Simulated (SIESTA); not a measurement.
Crystal: ZrB.

```
Zr B
1.0
     0.00000    2.32500    2.32500
     2.32500    0.00000    2.32500
     2.32500    2.32500    0.00000
Zr B
1 1
Cartesian
  0.0000 0.0000 0.0000
  2.3250 2.3250 2.3250
```

Base run:

* Program: SIESTA 5.4.2
* Functional: PBEsol
* Potentials or basis: PseudoDojo 0.4 standard (PBEsol files)
* Basis: DZP (energy shift 0.003 Ry; two zetas on semicore shells)
* Grid cutoff: 800 Ry
* Energy shift: 0.003 Ry
* k mesh: 10 × 10 × 10
* Occupations: fermi-dirac, width 0.05 eV
* Spin: no spin polarisation

Its results: band gap on the k mesh none (metal or under the smearing width); pressure 30.4 GPa.

After a change of settings the same cell gave: band gap on the k mesh none (metal or under the smearing width); pressure 31.3 GPa. Which change was it?
A. functional from PBEsol to BLYP; potentials or basis from PseudoDojo 0.4 standard (PBEsol files) to PseudoDojo 0.4 standard (PBE files)
B. functional from PBEsol to AM05
C. functional from PBEsol to PBE; potentials or basis from PseudoDojo 0.4 standard (PBEsol files) to PseudoDojo 0.4 standard (PBE files)
D. functional from PBEsol to WC

D.

Caveats: the pressure on the cell as given is tens of GPa; the basis of atomic orbitals isn't converged, which shifts pressures, moduli and gaps; the potentials were made for another functional, which shifts forces and pressure (some runs).

Not every run made on this cell is shown here.

Time and hardware: 9 timed runs behind this (inputs of 2 atoms) took 68 to 87 s of wall time each (median 72 s), on one thread of Arm Neoverse V1 or Arm Neoverse V2. For example: BLYP band structure, 68 s; WC band structure, 70 s; AM05 band structure, 71 s; PBEsol band structure, 72 s; PBE single point, 87 s. Each time covers all that its run computed. The hosts were shared with other jobs, which can slow a run.
